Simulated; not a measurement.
# CH7NSi2: inputs that go wrong

3 inputs were typed for CH7NSi2. Each is run as it stands; the log then has to tell whether the result can be used.

The runs use an electronic-structure code, Gaussian basis; the settings change from run to run.

## (1) The geometry

The geometry comes from an earlier relaxation with PBE0-D4 in a triple-zeta def2 set; it is a stationary point, not always the lowest conformer.

SMILES `[SiH3]/C=N\[SiH3]`, 11 atoms, charge 0, spin multiplicity 1.

Atoms are counted from 1 here; the program's logs count them from 0.

Bond lengths: Si1–C2 1.910 Å, Si1–H5 1.486 Å, Si1–H6 1.485 Å, Si1–H7 1.486 Å, C2–N3 1.265 Å, C2–H8 1.103 Å, N3–Si4 1.746 Å, Si4–H9 1.490 Å, Si4–H10 1.490 Å, Si4–H11 1.481 Å. Angles: C2–Si1–H5 108.9°, C2–Si1–H6 110.1°, C2–Si1–H7 109.0°, H5–Si1–H6 110.0°, H5–Si1–H7 108.8°, H6–Si1–H7 110.0°, Si1–C2–N3 126.5°, Si1–C2–H8 116.7°, N3–C2–H8 116.8°, C2–N3–Si4 129.0°, N3–Si4–H9 110.8°, N3–Si4–H10 110.6°, N3–Si4–H11 108.1°, H9–Si4–H10 108.9°, H9–Si4–H11 109.2°, H10–Si4–H11 109.2°.

## (2) Try 1

Contents of in.yaml:

```yaml
crystal:
  periodic: [false, false, false]
  atoms:
    - {symbol: Si, position_ang: [-0.619707, 1.638354, -0.144822]}
    - {symbol: C, position_ang: [-1.016258, -0.359939, 0.114156]}
    - {symbol: N, position_ang: [-0.465971, -1.207470, 0.344573]}
    - {symbol: Si, position_ang: [1.200439, -1.436636, -0.134946]}
    - {symbol: H, position_ang: [0.097964, 1.896863, -1.329146]}
    - {symbol: H, position_ang: [-1.939224, 2.591063, -0.016990]}
    - {symbol: H, position_ang: [0.404510, 1.921445, 0.986558]}
    - {symbol: H, position_ang: [-2.352278, -0.263671, 0.428229]}
    - {symbol: H, position_ang: [1.872887, -0.557623, 0.975196]}
    - {symbol: H, position_ang: [1.500620, -0.897270, -1.314271]}
    - {symbol: H, position_ang: [1.555307, -2.828942, -0.054929]}
basis:
  gaussian: {orbitals: def2-SVP}
hamiltonian: {xc: {name: BLYP}}
relax: {f_tol: 0.001, max_steps: 1}
output: {forces: true}
```

On the command line:

```console
> dft run in.yaml --threads 2 --pin off --events-out ev --progress --plain --max-ram 4352MiB
```

The program printed:

```text
Functional definition: BLYP
  name "BLYP"
  cite "Becke, Phys. Rev. A 38, 3098 (1988) doi:10.1103/PhysRevA.38.3098"
  cite "Lee, Yang & Parr, Phys. Rev. B 37, 785 (1988) doi:10.1103/PhysRevB.37.785"
  parameter beta = 0.0042
  parameter a = 0.04918
  parameter b = 0.132
  parameter c = 0.2533
  parameter d = 0.349
  exchange = b88_x(beta = beta)
  correlation = lyp_c(a = a, b = b, c = c, d = d)
1128 factors; their error is unknown
mean field evaluation 1: about -18372.0122 eV, gradient 6.6e1 eV
mean field evaluation 2: about -18316.4748 eV, gradient 1.5e2 eV
mean field evaluation 4: about -18381.7135 eV, gradient 1.6e1 eV
mean field evaluation 8: about -18382.3394 eV, gradient 1.9e-1 eV
mean field evaluation 16: about -18382.2515 eV, gradient 1.5e-4 eV
mean field -18382.25152777 eV, -675.5352837079 hartree, gradient 4.3e-5 eV, S^2 0.000000; 0 other end points of the search recorded, 0 dependent functions left out
the calculation of the forces begins
reference -18382.25191440 eV, -675.5352979162 hartree; 24, 24 occupied and 75, 75 virtual orbitals, 1128 factors
relax step   1: F+E_penalty+E_count = -18382.25152777 eV  Δ(F+E_penalty+E_count) = +0.000e0 eV  max|allowed force component| = 2.828e1 eV/Å  Δτ_max = 0.0000 Å  (28 SCF iters, accepted)
Error: geometry relaxation did not converge after 1 steps: max|allowed force component| = 2.83e1 eV/Å (threshold 1.0e-3). Raise `relax.max_steps` over both its present limit and 1, loosen `relax.f_tol`, or start from a geometry closer to equilibrium. Where this run's directory can be resumed (`checkpoint.write`), a resume goes on for up to `relax.max_steps` more
```

Run time: 1.8 s. Hardware: 2 threads of Arm Neoverse V1, shared host.

Diagnosis: The run did not converge. The relaxation is allowed too few steps for its threshold. The start was also shaken off the relaxed geometry, so there is far to go. To mend it, raise relax.max_steps.

## (3) Try 2

Contents of in.yaml:

```yaml
crystal:
  periodic: [false, false, false]
  atoms:
    - {symbol: Si, position_ang: [-1.204321, 2.966882, -0.127185]}
    - {symbol: C, position_ang: [-2.352850, -0.407128, 0.446959]}
    - {symbol: N, position_ang: [-1.012488, -2.386295, 0.444477]}
    - {symbol: Si, position_ang: [2.232717, -2.695547, -0.065430]}
    - {symbol: H, position_ang: [-0.080285, 3.122953, -2.696563]}
    - {symbol: H, position_ang: [-3.348973, 4.764702, 0.091336]}
    - {symbol: H, position_ang: [0.773644, 3.593916, 1.765545]}
    - {symbol: H, position_ang: [-4.390297, -0.653768, 0.814594]}
    - {symbol: H, position_ang: [3.688272, -1.238685, 1.853869]}
    - {symbol: H, position_ang: [2.925612, -1.768240, -2.631581]}
    - {symbol: H, position_ang: [2.892369, -5.406504, 0.142716]}
basis:
  gaussian: {orbitals: def2-TZVPP}
total_charge: 1
magnetization: {spin_polarized: true, initial_magnetization: 1}
hamiltonian: {xc: {name: BLYP}, dispersion: d3bjatm}
scf: {lower_state_search: off}
output: {forces: true}
```

Launched as before.

The program printed (excerpt; [...] marks lines left out):

```text
Functional definition: BLYP
  name "BLYP"
  cite "Becke, Phys. Rev. A 38, 3098 (1988) doi:10.1103/PhysRevA.38.3098"
  cite "Lee, Yang & Parr, Phys. Rev. B 37, 785 (1988) doi:10.1103/PhysRevB.37.785"
[...]
1324 factors; their error is unknown
[...]
mean field -18356.31882325 eV, -674.5822743947 hartree, gradient 2.1e-6 eV, S^2 4.041357; 0 other end points of the search recorded, 0 dependent functions left out
[...]
reference -18356.31945737 eV, -674.5822976980 hartree; 24, 23 occupied and 220, 221 virtual orbitals, 1324 factors
Total energy: -18356.73420324 eV, -674.5975393279 hartree
Atom 0 at    -1.204321     2.966882    -0.127185 Å, force     0.410159     0.447044    -0.196284 eV/Å
Atom 1 at    -2.352850    -0.407128     0.446959 Å, force    -0.363919    -1.666596     0.438065 eV/Å
Atom 2 at    -1.012488    -2.386295     0.444477 Å, force    -0.649280     2.006018    -0.208867 eV/Å
Atom 3 at     2.232717    -2.695547    -0.065430 Å, force     0.212118    -0.378461     0.572973 eV/Å
Atom 4 at    -0.080285     3.122953    -2.696563 Å, force    -0.497916    -0.081086     0.985799 eV/Å
Atom 5 at    -3.348973     4.764702     0.091336 Å, force     0.685215    -0.545762    -0.065757 eV/Å
Atom 6 at     0.773644     3.593916     1.765545 Å, force    -0.817869    -0.274500    -0.692357 eV/Å
Atom 7 at    -4.390297    -0.653768     0.814594 Å, force     2.075106     0.097811    -0.414882 eV/Å
Atom 8 at     3.688272    -1.238685     1.853869 Å, force    -0.612884    -0.546271    -0.772140 eV/Å
Atom 9 at     2.925612    -1.768240    -2.631581 Å, force    -0.136212    -0.167567     0.461224 eV/Å
Atom 10 at     2.892369    -5.406504     0.142716 Å, force    -0.304518     1.109369    -0.107772 eV/Å
Dipole moment:     0.537560     0.433345    -0.306773 e Å
Checks for a lower state left out: stability, starts, cluster_reference, orbital_swaps, neighbouring_geometries, increment
```

Wall time 10 s (2 threads of Arm Neoverse V1, shared host); peak memory 0.42 GiB.

What is wrong: The run converged, but a converged run isn't a right one. The coordinates are in bohr but typed as ångström. The shortest distance is 2.08 Å (C2–H8), against 1.10 Å in the relaxed molecule. It also asks for charge 1 and multiplicity 2, another species or state than the molecule above. Its energy is no property of the relaxed molecule. Fix: take the coordinates from the file in ångström, and set charge and spin to those of the species named.

## (4) Try 3

Contents of in.yaml:

```yaml
crystal:
  periodic: [false, false, false]
  atoms:
    - {symbol: Si, position_ang: [-0.446109, 0.942003, -0.047112]}
    - {symbol: C, position_ang: [-0.871552, -0.129266, 0.165564]}
    - {symbol: N, position_ang: [-0.321471, -0.757663, 0.141124]}
    - {symbol: Si, position_ang: [0.827052, -0.998495, -0.024237]}
    - {symbol: H, position_ang: [-0.029739, 0.991557, -0.856175]}
    - {symbol: H, position_ang: [-1.240540, 1.764959, 0.029000]}
    - {symbol: H, position_ang: [0.286576, 1.141091, 0.654000]}
    - {symbol: H, position_ang: [-1.393946, -0.207575, 0.301745]}
    - {symbol: H, position_ang: [1.171049, -0.458838, 0.686717]}
    - {symbol: H, position_ang: [1.083717, -0.561427, -0.974800]}
    - {symbol: H, position_ang: [0.918345, -2.002698, 0.052866]}
basis:
  gaussian: {orbitals: def2-SVP, final_grid: {core_spheres: 8, valence_spheres: 7, degree: 23}}
magnetization: {spin_polarized: true, initial_magnetization: 2}
hamiltonian: {xc: {name: revPBE}}
output: {forces: true}
```

Launched as before.

The program printed (excerpt; [...] marks lines left out):

```text
Functional definition: revPBE
  name "revPBE"
  cite "Zhang & Yang, Phys. Rev. Lett. 80, 890 (1998) doi:10.1103/PhysRevLett.80.890"
  cite "Perdew, Burke & Ernzerhof, Phys. Rev. Lett. 77, 3865 (1996) doi:10.1103/PhysRevLett.77.3865"
[...]
1128 factors; their error is unknown
[...]
mean field -18282.35023471 eV, -671.8639789037 hartree, gradient 2.3e-5 eV, S^2 2.001571; 0 other end points of the search recorded, 0 dependent functions left out
[...]
reference -18282.35027015 eV, -671.8639802059 hartree; 25, 23 occupied and 74, 76 virtual orbitals, 1128 factors
Total energy: -18282.35027015 eV, -671.8639802059 hartree
Atom 0 at    -0.446109     0.942003    -0.047112 Å, force    -3.694158    52.735535     8.369111 eV/Å
Atom 1 at    -0.871552    -0.129266     0.165564 Å, force    -7.753335    52.104830   -11.017259 eV/Å
Atom 2 at    -0.321471    -0.757663     0.141124 Å, force    29.280194   -89.682293     3.353344 eV/Å
Atom 3 at     0.827052    -0.998495    -0.024237 Å, force    45.148517   -18.903418   -18.970597 eV/Å
Atom 4 at    -0.029739     0.991557    -0.856175 Å, force    20.159207     3.127896   -39.279759 eV/Å
Atom 5 at    -1.240540     1.764959     0.029000 Å, force    -9.903926    10.805950     0.825634 eV/Å
Atom 6 at     0.286576     1.141091     0.654000 Å, force    17.865843     5.812561    16.675495 eV/Å
Atom 7 at    -1.393946    -0.207575     0.301745 Å, force  -117.357638   -14.808383    29.827535 eV/Å
Atom 8 at     1.171049    -0.458838     0.686717 Å, force    15.599633    19.048203    26.451312 eV/Å
Atom 9 at     1.083717    -0.561427    -0.974800 Å, force     6.237411     7.372271   -18.098471 eV/Å
Atom 10 at     0.918345    -2.002698     0.052866 Å, force     4.418253   -27.613151     1.863655 eV/Å
Dipole moment:    -0.142125    -0.300891     0.034996 e Å
```

Run time: 1.9 s. Hardware: 2 threads of Arm Neoverse V1, shared host.

Diagnosis: The run converged, but a converged run isn't a right one. The geometry is squeezed well below its size. The shortest distance is 0.55 Å (C2–H8), against 1.10 Å in the relaxed molecule. It also asks for charge 0 and multiplicity 3, another species or state than the molecule above. Its energy is no property of the relaxed molecule. Cure: use the relaxed coordinates, and set charge and spin to those of the species named.

## (5) How the tries ended

| try | level | ended | cause | time |
| --- | --- | --- | --- | --- |
| 1 | BLYP/def2-SVP | not converged | the relaxation is allowed too few steps for its threshold | 1.8 s |
| 2 | BLYP/def2-TZVPP | converged | the coordinates are in bohr but typed as ångström | 10 s |
| 3 | revPBE/def2-SVP | converged | the geometry is squeezed well below its size | 1.9 s |

In words: 1 not converged, 2 converged. 
